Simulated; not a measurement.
**Be2Co: varying the input**

Aim: change settings of a sound input for Be2Co at random, sound and unsound, see how each run ends, and step back from each failure until it runs.

Computed with an electronic-structure code (DFT PBE, scalar-relativistic, plane waves, PAW for the reference; the trials change it, as their inputs show, unless a step's input says otherwise).

3 further runs of the same task are left out: 2 that didn't finish, 1 set aside as unsound or not needed.

## 1. Starting point

The structure is orthorhombic, space group Fmmm (No. 69). The conventional cell has a = 2.677 Å, b = 3.839 Å, c = 10.665 Å, α = 90.00°, β = 90.00°, γ = 90.00°. Be (site symmetry mm2) is surrounded by 2 Co at 2.20 Å and 6 Be at 2.27 to 2.34 Å. Around Co (site symmetry mmm) lie 4 Be at 2.20 Å and 4 Co at 2.34 Å.

As a file:

```
Be Co
1.0
     0.00000    1.91949    5.33254
     1.33849    0.00000    5.33254
     1.33849    1.91949    0.00000
Be Co
2 1
Direct
  0.33606 0.33606 0.66394
  0.66394 0.66394 0.33606
  0.00000 0.00000 0.00000
```

Source of the structure: the Materials Project (structure only). It is taken as it stands there.

## 2. The reference input

File input.yaml:

```yaml
crystal:
  lattice:
    - [0.0, 1.919492, 5.332543]
    - [1.338494, 0.0, 5.332543]
    - [1.338494, 1.919492, 0.0]
  atoms:
    - { symbol: Be, position: [0.336058, 0.336058, 0.663942] }
    - { symbol: Be, position: [0.663942, 0.663942, 0.336058] }
    - { symbol: Co, position: [0.0, 0.0, 0.0], spin: 3.0 }
basis:
  ecutwfc: 420
kpoints:
  mp_grid: { grid: [6, 6, 6] }
hamiltonian:
  xc: pbe
scf:
  occupations: { method: gaussian, width: 0.1 }
  lower_state_search: "off"
output:
  forces: true
  stress: true
  eigenvalues: true
  populations: true
magnetization:
  spin_polarized: true
```

It was run beforehand and gave: -1770.5712 eV/atom at zero smearing, pressure -0.49 GPa, largest force 0.113 eV/Å, no gap on the mesh, site moments Co +1.08 μB, in 12 SCF cycles and 6.8 s.

The inputs are trials, many of them unsound on purpose. Their numbers show the effect of the settings and aren't properties of the material. Energies are extrapolated to zero smearing. Many trials also carry a cap on SCF cycles, which stays when other changes are undone.

## 3. Trial 1

File input.yaml:

```yaml
crystal:
  lattice:
    - [0.0, 1.919492, 5.332543]
    - [1.338494, 0.0, 5.332543]
    - [1.338494, 1.919492, 0.0]
  atoms:
    - { symbol: Be, position: [0.336058, 0.336058, 0.663942] }
    - { symbol: Be, position: [0.663942, 0.663942, 0.336058] }
    - { symbol: Co, position: [0.0, 0.0, 0.0] }
basis:
  ecutwfc: 420
kpoints:
  mp_grid: { grid: [3, 2, 3] }
hamiltonian:
  xc: pbe
scf:
  occupations: { method: gaussian, width: 0.1 }
  mixing: { algorithm: broyden, ndim: 6 }
  convergence: { dr2_threshold: "1e-4 eV" }
  max_iter: 52
output:
  forces: true
  stress: true
  eigenvalues: true
magnetization:
  spin_polarized: true
  initial_magnetization: 1.0
```

Command:

```bash
$ dft run input.yaml --threads 1 --pin off --max-ram 1331MiB --backend cpu --events-out ev --progress --plain --runs-dir out
```

The program printed (excerpt; [...] marks lines left out):

```text
Warning: crystal.symmetry: narrowed to the stabiliser of the k-point mesh — unitary ops 8 → 2; excluded 6 operations that carry a point of the 3×2×3 mesh (shift [0, 0, 0]) off the mesh (the run samples exactly the mesh kpoints.mp_grid names, as under crystal.symmetry.detect: false, and [...]
Warning: scf.convergence.dr2_threshold = 1e-4 eV is looser than this run's default, which is 1e-7 eV or tighter. The error in the forces grows as the threshold's square root, so leave the key out unless less accurate forces are enough
Warning: output.stress: scf.convergence.dr2_threshold = 1e-4 eV is looser than the 3e-10 eV advised for a printed stress (1e-10 eV for each atom of the cell: 3). What an SCF threshold leaves in a stress goes as its square root, and in the free energy as the threshold itself, and one [...]
Warning: RAYON_NUM_THREADS=1 ignored (pool sized by the plan → 1); use --threads N
[...]
Pseudopotentials: kind: paw
Pseudopotential: Be, paw, valence charge 2, recommended cutoff 420 eV (normal), Be.paw
Pseudopotential: Co, paw, valence charge 17, recommended cutoff 420 eV (normal), Co.paw
Functional definition: PBE
[...]
Crystal: 3 atoms, lattice volume = 27.401 Å³
Basis set: ecut = 420 eV, 523 PW (Γ), FFT grids on a1−a2, a2, a3, exchange–correlation on 32×80×32 points (8 copies of the dense FFT grid, shifted against one another)
Bands: 15, of which v1, the nominal top of the filled ones, is band 11 counted from 1 (10 counted from 0)
Symmetry: 2 space group operations
k-points: 10 of 18
[...]
Starting moments: Σ|m| = 1 μB on 3 of 3 sites
[...]
SCF iter   1: F=—  HF=-5311.306781 eV  |F-HF|=—  |Δ(HF+E_count)|=         —  Δρ=1.24e-1 (↑2.03e-2 ↓1.24e-1)  dr2=2.37e0  dr2_m=1.13e0  M=1.000 μB ∫|m|=1.015 μB  β_m=1.00  ethr=3.10e-3  ⟨swp⟩=4.8  Hψ=1377  notcnv=0
[...]
SCF iter  12: F=-5311.466050 eV  HF=-5311.466071 eV  |F-HF|=2.09e-5  |Δ(HF+E_count)|=   2.83e-5  Δρ=2.24e-4 (↑1.05e-4 ↓2.24e-4)  dr2=2.41e-5  dr2_m=9.45e-7  M=1.222 μB ∫|m|=1.371 μB  ethr=1.44e-8  ⟨swp⟩=2.6  Hψ=1129  notcnv=0
[...]
this state was not tested for a lower state beside it, because the mixer in use, unlike msr1, does not test its closes by its own steps (another_mixer; see scf.mixing.algorithm and scf.lower_state_search)
SCF converged after 12 iterations
Magnetization: 1.2222 μB (11.1111 up, 9.8889 down)
Absolute magnetization: 1.3720 μB (∫|ρ↑−ρ↓|, with the PAW one-centre terms)
Spin contamination: 0.0312 ħ² per cell (⟨S²⟩ above its minimum at these occupations)
Per-site moments (μB) at R_I (Å): [(-0.006379844708264542, 0.9083117861322145), (-0.006379844708264339, 0.9083117861322147), (1.2236852129191411, 0.9083117861322145)]
Free energy (F): -5311.466050 eV
[...]
E sigma→0 (E₀):  -5311.461383 eV
Entropy (-TS):   -0.009334 eV (-3.111 meV/atom)
Fermi energy:    11.888073 eV
[...]
--- Forces (eV/Å), atoms counted from 1 ---
  atom   1  Be     0.06046341    -0.02692558    -0.18373960
  atom   2  Be    -0.06046341     0.02692558     0.18373960
  atom   3  Co     0.00000000     0.00000000     0.00000000
[...]
--- Stress (GPa, compression-positive) ---
        1.932847      -2.448529      -2.492874
       -2.446521       1.274443       0.824532
       -2.492739       0.824012       1.305758
  P = ⅓ Tr σ = 1.5043 GPa (15.043 kbar)
--- Band table (eV; the first three rows and the last of 20) ---
  k-point 0 ↑: bands = ["-84.0455", "-47.3232", "-47.1342", "-47.0833", "1.7542", "5.4566", "6.5173", "8.4565", "9.0499", "10.2592", "10.4920", "10.8284", "20.7833", "23.2051", "24.3062"]
[...]
```

Run time: 2.8 s. Hardware: 1 thread of an x86-64 CPU, shared host; peak memory 0.3 GiB.

The run converges in 12 SCF iterations on 10 irreducible k-points: energy 84.1 meV per atom above the reference, pressure 1.50 GPa, largest force 0.195 eV/Å, no gap on the mesh, cell moment 1.22 μB. It warns that the SCF threshold is loose for the forces; that the state wasn't tested for a lower one; that the mesh lowers the symmetry; that the typed SCF threshold is loose for the stress.

## 4. Trial 2

Changes to input.yaml since step 2:

```diff
@@ -8,3 +8,4 @@
     - { symbol: Be, position: [0.663942, 0.663942, 0.336058] }
-    - { symbol: Co, position: [0.0, 0.0, 0.0], spin: 3.0 }
+    - { symbol: Co, position: [0.0, 0.0, 0.0], spin: 1.19 }
+total_charge: -1
 basis:
@@ -12,3 +13,3 @@
 kpoints:
-  mp_grid: { grid: [6, 6, 6] }
+  mp_grid: { grid: [4, 4, 4], shift: [0.25, 0.25, 0.25] }
 hamiltonian:
```

Command:

```bash
$ dft run input.yaml --threads 1 --pin off --max-ram 1331MiB --backend cpu --events-out ev --progress --plain --runs-dir out
```

The program printed (excerpt; [...] marks lines left out):

```text
Warning: crystal.symmetry: narrowed to the stabiliser of the k-point mesh — unitary ops 8 → 2; excluded 6 operations that carry the 4×4×4 mesh (shift [0.25, 0.25, 0.25]) neither onto itself nor onto its reverse (the run samples exactly the mesh kpoints.mp_grid names, as under [...]
Warning: RAYON_NUM_THREADS=1 ignored (pool sized by the plan → 1); use --threads N
[...]
Pseudopotentials: kind: paw
Pseudopotential: Be, paw, valence charge 2, recommended cutoff 420 eV (normal), Be.paw
Pseudopotential: Co, paw, valence charge 17, recommended cutoff 420 eV (normal), Co.paw
Functional definition: PBE
[...]
Crystal: 3 atoms, lattice volume = 27.401 Å³
Basis set: ecut = 420 eV, 523 PW (Γ), FFT grids on a1−a2, a2, a3, exchange–correlation on 32×80×32 points (8 copies of the dense FFT grid, shifted against one another)
Bands: 16, of which v1, the nominal top of the filled ones, is band 11 counted from 1 (10 counted from 0)
Symmetry: 2 space group operations
k-points: 64
[...]
Starting moments: Σ|m| = 1.19 μB on 1 of 3 sites
[...]
Per-site moments (μB) at R_I (Å): [(-0.0005405745194169689, 0.9083117861322145), (-0.0005405745194168904, 0.9083117861322147), (0.20224579893024422, 0.9083117861322145)]
Free energy (F): -5299.451161 eV
[...]
E sigma→0 (E₀):  -5299.447847 eV
Entropy (-TS):   -0.006627 eV (-2.209 meV/atom)
Fermi energy:    12.826513 eV
[...]
--- Forces (eV/Å), atoms counted from 1 ---
  atom   1  Be     0.00382158    -0.00760177    -0.03680316
  atom   2  Be    -0.00382158     0.00760177     0.03680316
  atom   3  Co     0.00000000     0.00000000     0.00000000
[...]
--- Stress (GPa, compression-positive) ---
      -37.469357       0.284721      -0.087404
        0.284706     -36.636232       0.357194
       -0.087410       0.357194     -44.859372
  P = ⅓ Tr σ = -39.6550 GPa (-396.550 kbar)
--- Band table (eV; the first three rows and the last of 128) ---
  k-point 0 ↑: bands = ["-82.1358", "-45.4410", "-45.3377", "-45.2974", "1.4028", "5.3152", "6.2007", "9.8363", "10.0651", "11.7795", "11.9326", "12.4673", "20.3033", "23.3231", "23.3880", "25.4049"]
[...]
--- Löwdin populations: 3 sites ---
  site symbol       q [e]    m [muB]
     0     Be      1.2672     0.0043
     1     Be      1.2672     0.0043
     2     Co     17.5385     0.1988
  spilling = 0.087593 (of n_electrons = 22.000000)
```

Run time: 14 s. Hardware: 1 thread of an x86-64 CPU, shared host; peak memory 0.35 GiB.

The run converges in 18 SCF iterations on 64 irreducible k-points: pressure -39.65 GPa (with the neutralising background of the charged cell), largest force 0.038 eV/Å, no gap on the mesh, cell moment 0.20 μB. It warns that the mesh lowers the symmetry.

## 5. Trial 3

File input.yaml:

```yaml
crystal:
  lattice:
    - [0.0, 1.919492, 5.332543]
    - [1.338494, 0.0, 5.332543]
    - [1.338494, 1.919492, 0.0]
  atoms:
    - { symbol: Be, position: [0.336058, 0.336058, 0.663942] }
    - { symbol: Be, position: [0.663942, 0.663942, 0.336058] }
    - { symbol: Co, position: [0.0, 0.0, 0.0] }
basis:
  ecutwfc: 420
kpoints:
  mp_grid: { grid: [4, 6, 3] }
hamiltonian:
  xc: pbe
scf:
  occupations: { method: fixed }
  max_iter: 56
output:
  forces: true
  stress: true
  eigenvalues: true
magnetization:
  spin_polarized: true
  initial_magnetization: 25
```

Command:

```bash
$ dft run input.yaml --threads 1 --pin off --max-ram 1331MiB --backend cpu --events-out ev --progress --plain --runs-dir out
```

The program printed:

```text
Error: inconsistent input (scf.occupations.method, magnetization): a σ = 0 step fill (method: fixed, or a smearing width below the step floor) cannot realise an odd electron count (21) without a locked total moment — the per-k integer fill puts the same N_el/2 bands in each spin channel; set magnetization.spin_polarized: true with magnetization.spin_locking.lock_magnetization: hard and an odd magnetization.initial_magnetization (the unpaired electron then fills one channel), or use a smearing method with a finite width, such as fermi_dirac
```

Run time: 0.12 s. Hardware: 1 thread, shared host; peak memory 0.08 GiB.

The program refuses the input.

## 6. Trial 3, with the occupations set back

Changes to input.yaml since step 5:

```diff
@@ -16,3 +16,3 @@
 scf:
-  occupations: { method: fixed }
+  occupations: { method: gaussian, width: 0.1 }
   max_iter: 56
```

Command:

```bash
$ dft run input.yaml --threads 1 --pin off --max-ram 1331MiB --backend cpu --events-out ev --progress --plain --runs-dir out
```

The program printed (excerpt; [...] marks lines left out):

```text
Warning: crystal.symmetry: narrowed to the stabiliser of the k-point mesh — unitary ops 8 → 2; excluded 6 operations that carry a point of the 4×6×3 mesh (shift [0, 0, 0]) off the mesh (the run samples exactly the mesh kpoints.mp_grid names, as under crystal.symmetry.detect: false, and [...]
Warning: where an SCF of this run starts from atoms to list the orders of its open shells, Co (site 2, from 0) starts with 3.00 μB on its 3d shell, in the place of the 8.33 μB that the deck gives it: its open shells can hold no more by Hund's first rule. To start from spheres of the given [...]
Warning: RAYON_NUM_THREADS=1 ignored (pool sized by the plan → 1); use --threads N
[...]
Pseudopotentials: kind: paw
Pseudopotential: Be, paw, valence charge 2, recommended cutoff 420 eV (normal), Be.paw
Pseudopotential: Co, paw, valence charge 17, recommended cutoff 420 eV (normal), Co.paw
Functional definition: PBE
[...]
Crystal: 3 atoms, lattice volume = 27.401 Å³
Basis set: ecut = 420 eV, 523 PW (Γ), FFT grids on a1−a2, a2, a3, exchange–correlation on 32×80×32 points (8 copies of the dense FFT grid, shifted against one another)
[...]
SCF iter  13: F=-5311.632274 eV  HF=-5311.632274 eV  |F-HF|=9.20e-8  |Δ(HF+E_count)|=   1.80e-9  Δρ=1.55e-5 (↑6.74e-6 ↓1.55e-5)  dr2=9.95e-8  dr2_m=5.49e-9  M=1.205 μB ∫|m|=1.382 μB  ethr=2.63e-10  ⟨swp⟩=7.6  Hψ=8770  notcnv=0
[...]
SCF converged after 13 iterations
Magnetization: 1.2046 μB (11.1023 up, 9.8977 down)
Absolute magnetization: 1.3819 μB (∫|ρ↑−ρ↓|, with the PAW one-centre terms)
Spin contamination: 0.0357 ħ² per cell (⟨S²⟩ above its minimum at these occupations)
Per-site moments (μB) at R_I (Å): [(-0.017676369845988325, 0.9083117861322145), (-0.01767636984598804, 0.9083117861322147), (1.260308399379501, 0.9083117861322145)]
Free energy (F): -5311.632274 eV
[...]
E sigma→0 (E₀):  -5311.625721 eV
Entropy (-TS):   -0.013105 eV (-4.368 meV/atom)
Fermi energy:    12.028937 eV
[...]
--- Forces (eV/Å), atoms counted from 1 ---
  atom   1  Be    -0.00153123    -0.01042389     0.00512509
  atom   2  Be     0.00153123     0.01042389    -0.00512509
  atom   3  Co     0.00000000     0.00000000     0.00000000
[...]
--- Stress (GPa, compression-positive) ---
        1.576287      -1.696902       0.367057
       -1.696935      -0.912580      -0.109661
        0.367055      -0.109684       3.328450
  P = ⅓ Tr σ = 1.3307 GPa (13.307 kbar)
--- Band table (eV; the first three rows and the last of 76) ---
[...]
```

Run time: 9.7 s. Hardware: 1 thread of an x86-64 CPU, shared host; peak memory 0.34 GiB.

The run converges in 13 SCF iterations on 38 irreducible k-points: energy 29.3 meV per atom above the reference, pressure 1.33 GPa, largest force 0.012 eV/Å, no gap on the mesh, cell moment 1.20 μB. It warns that the starting moments were lost; that the mesh lowers the symmetry.

## 7. Trial 4

Changes to input.yaml since step 2:

```diff
@@ -8,7 +8,8 @@
     - { symbol: Be, position: [0.663942, 0.663942, 0.336058] }
-    - { symbol: Co, position: [0.0, 0.0, 0.0], spin: 3.0 }
+    - { symbol: Co, position: [0.0, 0.0, 0.0], spin: 1.19 }
+total_charge: 0.1
 basis:
-  ecutwfc: 420
+  ecutwfc: "20 Ha"
 kpoints:
-  mp_grid: { grid: [6, 6, 6] }
+  mp_grid: { grid: [2, 2, 2] }
 hamiltonian:
@@ -18,2 +19,6 @@
   lower_state_search: "off"
+  mixing: { algorithm: msr1, ndim: 12 }
+  initial_density: { chi_scale: 0, normalization: atom }
+  sigma: 0.05
+  max_iter: 69
 output:
```

Command:

```bash
$ dft run input.yaml --threads 1 --pin off --max-ram 1331MiB --backend cpu --events-out ev --progress --plain --runs-dir out
```

The program printed:

```text
Error: YAML parse error: error: line 22 column 3: unknown field `sigma`, expected one of max_iter, algorithm, n_extra_bands, self_checks, convergence, lower_state_search, omitted_lower_state_checks, lower_solution_reach, mixing, occupations, eigensolver, initial_density, exx
  --> <input>:22:3
   |
20 |   mixing: { algorithm: msr1, ndim: 12 }
21 |   initial_density: { chi_scale: 0, normalization: atom }
22 |   sigma: 0.05
   |   ^ unknown field `sigma`, expected one of max_iter, algorithm, n_extra_bands, self_checks, convergence, lower_state_search, omitted_lower_state_checks, lower_solution_reach, mixing, occupations, eigensolver, initial_density, exx
23 |   max_iter: 69
24 | output:
   |
```

Run time: 0.03 s. Hardware: 1 thread, shared host; peak memory 0.05 GiB.

The program refuses the input.

## 8. Trial 4, without the unknown key

Changes to input.yaml since step 7:

```diff
@@ -21,3 +21,2 @@
   initial_density: { chi_scale: 0, normalization: atom }
-  sigma: 0.05
   max_iter: 69
```

Command:

```bash
$ dft run input.yaml --threads 1 --pin off --max-ram 1331MiB --backend cpu --events-out ev --progress --plain --runs-dir out
```

The program printed (excerpt; [...] marks lines left out):

```text
[...]
SCF converged after 17 iterations
Magnetization: 2.3495 μB (11.6247 up, 9.2753 down)
Absolute magnetization: 2.4946 μB (∫|ρ↑−ρ↓|, with the PAW one-centre terms)
Spin contamination: 0.0207 ħ² per cell (⟨S²⟩ above its minimum at these occupations)
Per-site moments (μB) at R_I (Å): [(0.036774084425797084, 0.9083117861322145), (0.0367740844257976, 0.9083117861322147), (2.1478357787860185, 0.9083117861322145)]
Free energy (F): -5311.974963 eV
[...]
E sigma→0 (E₀):  -5311.971298 eV
Entropy (-TS):   -0.007330 eV (-2.443 meV/atom)
Fermi energy:    11.123376 eV
[...]
--- Forces (eV/Å), atoms counted from 1 ---
  atom   1  Be     0.00000000    -0.00000000    -0.88855932
  atom   2  Be    -0.00000000     0.00000000     0.88855932
  atom   3  Co    -0.00000000     0.00000000     0.00000000
[...]
--- Stress (GPa, compression-positive) ---
       29.690058      -0.000000      -0.000000
       -0.000000      -0.135714      -0.000000
       -0.000000      -0.000000       0.989745
  P = ⅓ Tr σ = 10.1814 GPa (101.814 kbar)
--- Band table (eV; the first three rows and the last of 10) ---
  k-point 0 ↑: bands = ["-85.9605", "-49.3829", "-48.9079", "-48.8542", "1.7216", "4.9782", "6.6725", "6.8299", "7.9976", "8.4951", "8.7664", "9.1959", "20.8561", "22.8756", "24.6216", "26.7716"]
[...]
--- Löwdin populations: 3 sites ---
  site symbol       q [e]    m [muB]
     0     Be      0.9632     0.0366
     1     Be      0.9632     0.0366
     2     Co     16.4617     2.1138
  spilling = 0.120190 (of n_electrons = 20.900000)
```

It took 3.3 s on 1 thread of an x86-64 CPU, shared host; peak memory 0.3 GiB.

The run converges in 17 SCF iterations on 5 irreducible k-points: pressure 10.18 GPa (with the neutralising background of the charged cell), largest force 0.889 eV/Å, no gap on the mesh, cell moment 2.35 μB.

## 9. The trials side by side

| trial | keys drawn | first outcome | set back | last run, energy against the reference (per atom) | its CPU time |
| --- | --- | --- | --- | --- | --- |
| 1 | the SCF limits, the k-points, the mixing, the spin settings | converged | none | 84.1 meV | 2.8 s |
| 2 | the charge, the k-points | converged | none | n/a | 14 s |
| 3 | the k-points, the occupations, the spin settings | refused | the occupations | 29.3 meV | 9.7 s |
| 4 | the charge, the wavefunction cutoff, the k-points, the mixing, an unknown key | refused | an unknown key | n/a | 3.3 s |

Of the 4 drawn inputs in this table 2 converged at once. Energies (at zero smearing) are compared only where functional, U, dispersion, potentials, charge, fields and number of atoms are the reference's. Settings here are deliberately varied, not converged.
